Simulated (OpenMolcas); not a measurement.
# Ni³⁺ among point charges: CASSCF and CASPT2 levels and susceptibility

How does a field of 6 point charges split the states of Ni³⁺, and what χT follows?

The numbers are computed with OpenMolcas 26.06 (state-averaged CASSCF and CASPT2, spin-orbit coupling by RASSI with atomic mean-field integrals), except any that are marked as measured or tabulated.

## (1) The system

| Quantity | Value |
| --- | --- |
| Species | Ni³⁺ (nickel, Z = 28, 25 electrons) |
| Basis | ANO-RCC-VDZP [5s4p2d1f], 34 functions |
| Scalar Hamiltonian | DKH2, point nucleus |
| Inactive shells | 1s 2s 2p 3s 3p |
| Active space | 7 electrons in 5 orbitals (3d) |
| Some configurations of this space | 3d⁷ |
| Orbitals | optimised for each spin and parity, averaged over all roots |

The outer shells:

3d7
```
3d [↑↓][↑↓][↑ ][↑ ][↑ ]
```

The ion sits among 6 point charges of -2.2 e arranged as a trigonal antiprism (D3d), 1.87 Å from the ion, with a polar angle of 50.9° against the regular 54.74°.

The work runs as a chain of OpenMolcas steps in one folder; each step below is one input file. Labels, J, g values, rates, χT and fits are worked out afterwards by a script from the matrices that RASSI stores. The input lists half of the charges; inversion (Group=XYZ) makes the rest.

## (2) Basis and integrals

The input, a.inp:

```
&GATEWAY
Coord
1

Ni 0.0 0.0 0.0
Basis=ANO-RCC-VDZP
Group=XYZ
NoMove
AngMom=0.0 0.0 0.0
AMFI
XField
3 Angstrom 0
0.000000 1.451292 1.179259 -2.200000
1.256855 -0.725646 1.179259 -2.200000
1.256855 0.725646 -1.179259 -2.200000
&SEWARD
```

Started as:

```bash
$ OMP_NUM_THREADS=1 MOLCAS_MEM=1689 MOLCAS_PROJECT=a pymolcas a.inp > a.log
```

What it wrote:

```text
Basis set label: NI.ANO-RCC...5S4P2D1F.

      Electronic valence basis set:
      ------------------
      Associated Effective Charge  28.000000 au
      Associated Actual Charge     28.000000 au
      Nuclear Model: Point charge

      Shell  nPrim  nBasis  Cartesian Spherical Contaminant
         s      21       5        X
         p      15       4        X
         d      10       2                 X
         f       6       1                 X
                  Relativistic Douglas-Kroll-Hess integrals:
                    - DKH order of Hamiltonian: 2
                    - DKH order of Properties : 0
                  Atomic mean-field integrals
```

## (3) Reference wave functions, quartets of even parity, 10 roots

The input, a.inp:

```
&RASSCF
FileOrb=start.orb
Symmetry=1
Spin=4
nActEl=7 0 0
Inactive=3 6
Ras2=5 0
CIRoot=10 10 1
SDav=10
CIMx=300
Iter=120 100
PrWF=0.3
OrbListing=Nothing
MaxOrb=0
>>> COPY $Project.JobIph JOB001
```

start.orb holds the contracted functions of the basis, ordered by shell, or the orbitals of the step before.

What it wrote (excerpt; [...] marks lines left out):

```text
[...]
      Number of active orbitals                  5
[...]
      Spin quantum number                      1.5
[...]
      Active orbitals                            5   0
[...]
      Number of CSFs                            10
      Number of root(s) required                10
[...]
      Convergence after 12 iterations
[...]
      Natural orbitals and occupation numbers for root  1
      sym 1:   1.012215   1.987785   1.000000   1.987785   1.012215
      Natural orbitals and occupation numbers for root  2
      sym 1:   1.021044   1.021044   1.978956   1.978956   1.000000
      Natural orbitals and occupation numbers for root  3
      sym 1:   1.021044   1.978956   1.978956   1.021044   1.000000
::    RASSCF root number  1 Total energy:  -1528.18146225
::    RASSCF root number  2 Total energy:  -1528.18012093
::    RASSCF root number  3 Total energy:  -1528.18012092
[...]
::    RASSCF root number  7 Total energy:  -1528.14035085
::    RASSCF root number  8 Total energy:  -1528.07861610
::    RASSCF root number  9 Total energy:  -1528.06233944
::    RASSCF root number 10 Total energy:  -1528.06233943
```

## (4) CASSCF: doublets of even parity, 40 roots

The input, a.inp:

```
&RASSCF
FileOrb=start.orb
Symmetry=1
Spin=2
nActEl=7 0 0
Inactive=3 6
Ras2=5 0
CIRoot=40 40 1
SDav=40
CIMx=300
Iter=120 100
PrWF=0.3
OrbListing=Nothing
MaxOrb=0
>>> COPY $Project.JobIph JOB002
```

What it wrote (excerpt; [...] marks lines left out):

```text
[...]
      Number of active orbitals                  5
[...]
      Spin quantum number                      0.5
[...]
      Active orbitals                            5   0
[...]
      Number of CSFs                            40
      Number of root(s) required                40
[...]
      Convergence after 12 iterations
[...]
      Natural orbitals and occupation numbers for root  1
      sym 1:   0.336012   1.904611   1.846903   1.847298   1.065175
      Natural orbitals and occupation numbers for root  2
      sym 1:   0.335446   1.827891   1.896853   1.873392   1.066418
      Natural orbitals and occupation numbers for root  3
      sym 1:   1.128097   1.576335   1.591132   1.576335   1.128101
::    RASSCF root number  1 Total energy:  -1528.08705782
::    RASSCF root number  2 Total energy:  -1528.08705779
::    RASSCF root number  3 Total energy:  -1528.07707835
[...]
::    RASSCF root number 27 Total energy:  -1528.01536947
::    RASSCF root number 28 Total energy:  -1528.01476271
::    RASSCF root number 29 Total energy:  -1527.94260337
::    RASSCF root number 30 Total energy:  -1527.94260336
```

## (5) RASSI: spin-orbit coupling between the states

The input, a.inp:

```
&RASSI
NrOfJobIphs=2 10 40
1 2 3 4 5 6 7 8 9 10
1 2 3 4 5 6 7 8 9 10 11 12 13 14 15 16 17 18 19 20 21 22 23 24 25 26 27
28 29 30 31 32 33 34 35 36 37 38 39 40
IphNames
JOB001
JOB002
EJob
SpinOrbit
DIPRint=1.0
SOCoupling=1000.0
Subsets=2
Property=9
'ANGMOM' 1 'ANGMOM' 2 'ANGMOM' 3 'MLTPL  1' 1 'MLTPL  1' 2 'MLTPL  1' 3
'AMFI' 1 'AMFI' 2 'AMFI' 3
SOProperty=3
'ANGMOM' 1 'ANGMOM' 2 'ANGMOM' 3
```

What it wrote:

```text
SPIN-FREE ENERGIES:
  (Shifted by EMIN (a.u.) =      -1528.1814622534)

 SF State       Relative EMIN(au)   Rel lowest level(eV)    D:o, cm**(-1)      L_eff

     1             0.0000000000        0.0000000000              0.0000         3.0
     2             0.0013413222        0.0364992351            294.3862         3.0
     3             0.0013413315        0.0364994897            294.3882         3.0
     4             0.0159526222        0.4340929652           3501.1959         3.0
     5             0.0216248021        0.5884408428           4746.0955         3.0
     6             0.0216248211        0.5884413592           4746.0996         3.0
     7             0.0411114069        1.1186983731           9022.9109         3.0
    11             0.0944044349        2.5688755417          20719.3786         4.0
    12             0.0944044592        2.5688762028          20719.3839         4.0
     8             0.1028461501        2.7985863143          22572.1209         1.2
    13             0.1043839059        2.8404307801          22909.6193         3.9
    14             0.1052095768        2.8628984309          23090.8331         4.3
    15             0.1055972607        2.8734478462          23175.9199         4.1
    16             0.1055972648        2.8734479600          23175.9208         4.1
    17             0.1077874195        2.9330451050          23656.6042         4.0
    18             0.1077874247        2.9330452468          23656.6053         4.0
    19             0.1151681651        3.1338854235          25276.4906         4.0
     9             0.1191228128        3.2414968697          26144.4354         1.0
    10             0.1191228255        3.2414972153          26144.4382         1.0
    20             0.1319679815        3.5910317180          28963.6241         3.1
    21             0.1319679900        3.5910319487          28963.6260         3.1
    22             0.1343170575        3.6549533316          29479.1867         3.9
    23             0.1361570969        3.7050233537          29883.0286         4.8
    24             0.1361571318        3.7050243030          29883.0363         4.8
    25             0.1404858640        3.8228151082          30833.0832         4.2
    26             0.1430508562        3.8926121020          31396.0339         3.9
    27             0.1430508593        3.8926121861          31396.0346         3.9
    28             0.1441584824        3.9227521456          31639.1298         4.7
    29             0.1533802360        4.1736888430          33663.0707         4.0
    30             0.1533802444        4.1736890739          33663.0726         4.0
    31             0.1558240692        4.2401889338          34199.4301         3.8
    32             0.1595234647        4.3408546124          35011.3536         3.5
    33             0.1595234813        4.3408550660          35011.3573         3.5
    34             0.1630505285        4.4368309090          35785.4546         4.1
    35             0.1630505377        4.4368311591          35785.4567         4.1
    36             0.1660927514        4.5196140104          36453.1454         3.5
    37             0.1660927797        4.5196147817          36453.1516         3.5
    38             0.1666995440        4.5361256778          36586.3210         2.6
    39             0.2388588840        6.4996813506          52423.4655         3.0
    40             0.2388588929        6.4996815929          52423.4675         3.0
Eigenvalues of complex Hamiltonian:
   -----------------------------------
  (Shifted by EMIN (a.u.) =      -1528.1814622534)

 SO State       Relative EMIN(au)   Rel lowest level(eV)    D:o, cm**(-1)     J-value

     1            -0.0038833022        0.0000000000              0.0000         3.4
     2            -0.0038833022        0.0000000000              0.0000         3.4
     3            -0.0021134433        0.0481603151            388.4391         2.9
     4            -0.0021134433        0.0481603151            388.4391         2.9
     5            -0.0015186640        0.0643450837            518.9781         3.2
     6            -0.0015186640        0.0643450837            518.9781         3.2
     7             0.0017871711        0.1543014389           1244.5250         2.9
     8             0.0017871711        0.1543014389           1244.5250         2.9
     9             0.0018314188        0.1555054804           1254.2363         2.4
    10             0.0018314188        0.1555054804           1254.2363         2.4
    11             0.0035728265        0.2028915986           1636.4311         2.8
    12             0.0035728265        0.2028915986           1636.4311         2.8
    13             0.0161586221        0.5453685439           4398.6940         2.0
    14             0.0161586221        0.5453685439           4398.6940         2.0
    15             0.0164432871        0.5531146727           4461.1707         1.7
    16             0.0164432871        0.5531146727           4461.1707         1.7
    17             0.0207352391        0.6699046355           5403.1453         2.9
    18             0.0207352391        0.6699046355           5403.1453         2.9
    19             0.0213821545        0.6875081003           5545.1268         3.0
    20             0.0213821545        0.6875081003           5545.1268         3.0
    21             0.0217271174        0.6968950195           5620.8374         3.2
    22             0.0217271174        0.6968950195           5620.8374         3.2
    23             0.0227692242        0.7252521895           5849.5534         3.0
    24             0.0227692242        0.7252521895           5849.5534         3.0
    25             0.0416824376        1.2399069462          10000.5240         2.4
    26             0.0416824376        1.2399069462          10000.5240         2.4
    27             0.0419237276        1.2464727803          10053.4810         2.5
    28             0.0419237276        1.2464727803          10053.4810         2.5
    29             0.0928235923        2.6315286590          21224.7100         3.7
    30             0.0928235923        2.6315286590          21224.7100         3.7
    31             0.0941251318        2.6669453528          21510.3649         3.4
    32             0.0941251318        2.6669453528          21510.3649         3.4
    33             0.1019008215        2.8785326482          23216.9315         1.7
    34             0.1019008215        2.8785326482          23216.9315         1.7
    35             0.1020849623        2.8835433761          23257.3458         2.6
    36             0.1020849623        2.8835433761          23257.3458         2.6
    37             0.1025879303        2.8972298323          23367.7345         3.7
    38             0.1025879303        2.8972298323          23367.7345         3.7
    39             0.1033165458        2.9170564686          23527.6471         3.5
    40             0.1033165458        2.9170564686          23527.6471         3.5
    41             0.1061420304        2.9939418235          24147.7693         3.5
Weights of the five most important spin-orbit-free states for each spin-orbit state.

 SO State  Total energy (au)           Spin-free states, spin, and weights
 -------------------------------------------------------------------------------------------------------
    1        -0.003883       1 1.5  0.3985    2 1.5  0.2950    3 1.5  0.2950    4 1.5  0.0051    5 1.5  0.0021
    2        -0.003883       1 1.5  0.3985    2 1.5  0.2950    3 1.5  0.2950    4 1.5  0.0051    5 1.5  0.0021
    3        -0.002113       1 1.5  0.7865    2 1.5  0.0843    3 1.5  0.0843    4 1.5  0.0302    6 1.5  0.0061
    4        -0.002113       1 1.5  0.7865    2 1.5  0.0843    3 1.5  0.0843    4 1.5  0.0302    6 1.5  0.0061
    5        -0.001519       2 1.5  0.4506    3 1.5  0.4506    1 1.5  0.0643    4 1.5  0.0160    6 1.5  0.0082
    6        -0.001519       2 1.5  0.4506    3 1.5  0.4506    1 1.5  0.0643    4 1.5  0.0160    6 1.5  0.0082
    7         0.001787       2 1.5  0.3887    3 1.5  0.3886    1 1.5  0.1446    4 1.5  0.0480    5 1.5  0.0136
    8         0.001787       2 1.5  0.3887    3 1.5  0.3886    1 1.5  0.1446    4 1.5  0.0480    5 1.5  0.0136
    9         0.001831       1 1.5  0.4612    3 1.5  0.2454    2 1.5  0.2453    6 1.5  0.0185    5 1.5  0.0185
   10         0.001831       1 1.5  0.4612    3 1.5  0.2454    2 1.5  0.2453    6 1.5  0.0185    5 1.5  0.0185
   11         0.003573       3 1.5  0.4614    2 1.5  0.4614    1 1.5  0.0536    6 1.5  0.0103    5 1.5  0.0103
   12         0.003573       3 1.5  0.4614    2 1.5  0.4614    1 1.5  0.0536    6 1.5  0.0103    5 1.5  0.0103
```

Time for these steps: 7.1 s (1 thread, shared host).

States without spin-orbit coupling:

| state | degeneracy | E (cm-1) | free-ion L (%) |
| --- | --- | --- | --- |
| 4A2 | 1 | 0 | F (97) |
| 4E | 2 | 294 | F (100) |
| 4A1 | 1 | 3501 | F (100) |
| 4E | 2 | 4746 | F (99) |
| 4A2 | 1 | 9023 | F (97) |
| 2E | 2 | 20719 | G (68) |
| 4A2 | 1 | 22572 | P (94) |
| 2A1 | 1 | 22910 | G (94) |
| 2A2 | 1 | 23091 | G (72) |
| 2E | 2 | 23176 | G (88) |
| 2E | 2 | 23657 | G (90) |
| 2A1 | 1 | 25276 | G (99) |
| 4E | 2 | 26144 | P (99) |
| 2E | 2 | 28964 | P (52) |
| 2A2 | 1 | 29479 | H (53) |
| 2E | 2 | 29883 | H (88) |
| 2A2 | 1 | 30833 | H (64) |
| 2E | 2 | 31396 | H (56) |
| 2A1 | 1 | 31639 | H (86) |
| 2E | 2 | 33663 | H (51) |
| 2A2 | 1 | 34199 | H (54) |
| 2E | 2 | 35011 | D (54) |
| 2E | 2 | 35785 | H (53) |
| 2E | 2 | 36453 | H (41) |

With spin-orbit coupling:

| E (cm-1) | Degeneracy | Label | 2S+1 | g |
| --- | --- | --- | --- | --- |
| 0.0 | 2 | E1/2 | 4 | 4.50 4.50 4.97 |
| 388.4 | 2 | E3/2 | 4 | 0.00 0.00 6.32 |
| 519.0 | 2 | E1/2 | 4 | 0.51 2.94 2.94 |
| 1245 | 2 | E3/2 | 4 | 0.00 0.00 1.46 |
| 1254 | 2 | E1/2 | 4 | 0.90 2.47 2.47 |
| 1636 | 2 | E1/2 | 4 | 0.14 0.14 2.28 |
| 4399 | 2 | E1/2 | 4 | 1.57 3.64 3.64 |
| 4461 | 2 | E3/2 | 4 | 0.00 0.00 4.62 |
| 5403 | 2 | E1/2 | 4 | 0.53 0.53 6.52 |
| 5545 | 2 | E3/2 | 4 | 0.00 0.00 3.32 |
| 5621 | 2 | E1/2 | 4 | 0.20 2.73 2.73 |
| 5850 | 2 | E1/2 | 4 | 2.52 2.52 2.95 |
| 10001 | 2 | E3/2 | 4 | 0.00 0.00 4.98 |
| 10053 | 2 | E1/2 | 4 | 1.68 3.02 3.02 |
| 21225 | 2 | E1/2 | 2 | 1.37 1.74 1.74 |
| 21510 | 2 | E3/2 | 2 | 0.00 0.00 3.37 |
| 23217 | 2 | E3/2 | 4 | 0.00 0.00 5.72 |
| 23257 | 2 | E1/2 | 4 | 1.98 3.45 3.45 |
| 23368 | 2 | E1/2 | 2 | 0.22 0.22 1.72 |
| 23528 | 2 | E3/2 | 2 | 0.00 0.00 1.68 |
| 24148 | 2 | E1/2 | 2 | 0.11 0.11 1.42 |
| 24326 | 2 | E1/2 | 2 | 0.02 0.02 0.94 |
| 24468 | 2 | E3/2 | 2 | 0.00 0.00 3.63 |
| 24956 | 2 | E1/2 | 2 | 0.21 0.21 3.57 |

The table of states holds 24 of 33 computed; the rest, higher up, is left out. Principal g values are given for doublets only; a zero marks a field direction without first-order Zeeman splitting.

Powder χT (cm³ K/mol): 2.05 at 2 K, 2.08 at 5 K, 2.12 at 10 K, 2.21 at 20 K, 2.47 at 50 K, 2.90 at 100 K, 3.26 at 150 K, 3.54 at 200 K, 3.72 at 250 K, 3.85 at 300 K.

Orbitals of the lowest block (energies include the constant potential of the surroundings):

| shell | space | energy (hartree) | mean occupation | ⟨r²⟩ (bohr²) |
| --- | --- | --- | --- | --- |
| 1s | inactive | -306.4804 | 2.000 | 0.00389 |
| 2s | inactive | -36.3583 | 2.000 | 0.0700 |
| 2p | inactive | -30.8194 | 6.000 | 0.0567 |
| 3s | inactive | -2.7462 | 2.000 | 0.629 |
| 3p | inactive | -1.0377 | 6.000 | 0.701 |
| 3d | RAS2 |  | 7.000 | 1.09 |

## (6) CASPT2: IPEA 0.25, imaginary shift 0.1 (closed shells correlated: 3s 3p)

The input, a.inp:

```
>>> COPY JOB001 $Project.JobIph
&CASPT2
Multistate=10 1 2 3 4 5 6 7 8 9 10
NoMult
Frozen=2 3
IPEA=0.25
Imaginary=0.1
MaxIter=60
WThr=0.0 0.3 0.05
PrWF=0.5
NoMix
>>> COPY JOB002 $Project.JobIph
&CASPT2
Multistate=40 1 2 3 4 5 6 7 8 9 10 11 12 13 14 15 16 17 18 19 20 21 22
23 24 25 26 27 28 29 30 31 32 33 34 35 36 37 38 39 40
NoMult
Frozen=2 3
IPEA=0.25
Imaginary=0.1
MaxIter=60
WThr=0.0 0.3 0.05
PrWF=0.5
NoMix
```

What it wrote (excerpt; [...] marks lines left out):

```text
[...]
      Active orbitals                            5   0
[...]
      E2 (Variational):          -0.3711594400
      Total energy:           -1528.5526216934
[...]
::    CASPT2 Root  1     Total energy:  -1528.55262169
::    CASPT2 Root  2     Total energy:  -1528.55114298
[...]
::    CASPT2 Root 27     Total energy:  -1528.39529831
::    CASPT2 Root 28     Total energy:  -1528.39994919
::    CASPT2 Root 29     Total energy:  -1528.33651487
::    CASPT2 Root 30     Total energy:  -1528.33663589
```

This run: 1.8 s of run time, 1 thread, shared host.

SS-CASPT2: lowest energy less the reference's lowest, -0.3712 hartree; reference weights 0.944 to 0.953.

Spin-free states, with their symmetry labels:

| state | degeneracy | E (cm-1) | free-ion L (%) |
| --- | --- | --- | --- |
| 4A2 | 1 | 0 | F (97) |
| 4E | 2 | 319 | F (100) |
| 4A1 | 1 | 3300 | F (100) |
| 4E | 2 | 4729 | F (99) |
| 4A2 | 1 | 10476 | F (97) |
| 2E | 2 | 19165 | G (68) |
| 4A2 | 1 | 19834 | P (94) |
| 2A1 | 1 | 20740 | G (94) |
| 2E | 2 | 21134 | G (88) |
| 2A2 | 1 | 21347 | G (72) |
| 2E | 2 | 21631 | G (90) |
| 2A1 | 1 | 23515 | G (99) |
| 4E | 2 | 23733 | P (99) |
| 2E | 2 | 25104 | P (52) |
| 2A2 | 1 | 26743 | H (53) |
| 2A2 | 1 | 28212 | H (64) |
| 2E | 2 | 28417 | H (88) |
| 2E | 2 | 28656 | H (56) |
| 2A1 | 1 | 29890 | H (86) |
| 2A2 | 1 | 31894 | H (54) |
| 2E | 2 | 31938 | H (51) |
| 2E | 2 | 32734 | D (54) |
| 2A1 | 1 | 33508 | D (85) |
| 2E | 2 | 34529 | H (41) |

With spin-orbit coupling:

```csv
E (cm-1),Degeneracy,Label,2S+1,g
0,2,E1/2,4,4.52 4.52 4.94
370,2,E3/2,4,0.00 0.00 6.52
520,2,E1/2,4,0.53 2.98 2.98
1240,2,E3/2,4,0.00 0.00 1.42
1250,2,E1/2,4,0.97 2.46 2.46
1650,2,E1/2,4,0.14 0.14 2.30
4200,2,E1/2,4,1.40 3.62 3.62
4290,2,E3/2,4,0.00 0.00 4.25
5380,2,E1/2,4,0.35 0.35 6.76
5540,2,E3/2,4,0.00 0.00 3.35
5630,2,E1/2,4,0.34 2.58 2.58
5820,2,E1/2,4,2.41 2.41 3.10
11380,2,E3/2,4,0.00 0.00 5.21
11420,2,E1/2,4,1.74 3.25 3.25
19600,2,E1/2,2,1.19 2.23 2.23
19890,2,E3/2,2,0.00 0.00 3.27
20480,2,E3/2,4,0.00 0.00 5.64
20530,2,E1/2,4,1.97 4.15 4.15
21380,2,E1/2,2,0.28 0.28 0.89
21480,2,E3/2,2,0.00 0.00 1.50
22140,2,E1/2,2,0.14 2.02 2.02
22380,2,E1/2,2,0.63 0.63 0.89
22450,2,E3/2,2,0.00 0.00 3.62
22910,2,E1/2,2,0.12 0.12 3.47
```

Powder χT (cm³ K/mol): 2.06 at 2 K, 2.08 at 5 K, 2.13 at 10 K, 2.22 at 20 K, 2.48 at 50 K, 2.91 at 100 K, 3.28 at 150 K, 3.55 at 200 K, 3.74 at 250 K, 3.86 at 300 K.

## (7) The methods side by side

A. CASSCF
B. SS-CASPT2, IPEA 0.25, imaginary shift 0.1 (closed shells correlated: 3s 3p)

| method | ground state | first state of that spin (cm-1) | first gap with spin-orbit (cm-1) | χT at 300 K |
| --- | --- | --- | --- | --- |
| A | 4A2 | 4E 294.4 | 388.4 | 3.85 |
| B | 4A2 | 4E 318.7 | 372.3 | 3.86 |

## (8) Results

```
                                            quantity                                                                        value
                                              method  SS-CASPT2, IPEA 0.25, imaginary shift 0.1 (closed shells correlated: 3s 3p)
                              spin-free ground state                                              4A2, 1-fold in its orbital part
first state of the same spin within the active space                                                               4E at 319 cm⁻¹
                                        lowest level                                            2-fold E1/2, g = 4.52, 4.52, 4.94
                                          next level                                                                   372.3 cm⁻¹
                                         χT at 300 K                                                               3.86 cm³ K/mol
                           effective moment at 300 K                                                                      5.56 μB
```

Cost by method:

| method | time of its own steps | time with the reference |
| --- | --- | --- |
| A. CASSCF | 7.1 s | 7.1 s |
| B. SS-CASPT2, IPEA 0.25, imaginary shift 0.1, +3s 3p | 1.8 s | 8.9 s |

Times are of one thread on a shared host.

**Reading.** The spin-free ground state (4A2) comes to 97 % from free-ion F terms and keeps the highest spin of the shell. χT at 300 K is 3.86, against 1.88 cm³ K/mol for the spin alone, so orbital moment adds to it. An active space of the d shell alone favours high spin; real ions in strong fields can be low spin. CASPT2 does not keep the components of a term degenerate, and the means are used. The field of point charges can differ much from that of real complexes. With metal d orbitals alone active, the gaps between spin states are rough; where two lie within a few thousand cm-1, their order is open. Point charges carry no covalency, so the field is a model and not that of real ligands.

Cost: of two timed runs behind this, the shorter took 1.8 s of wall time and the longer 7.1 s, on one thread (processor not recorded).
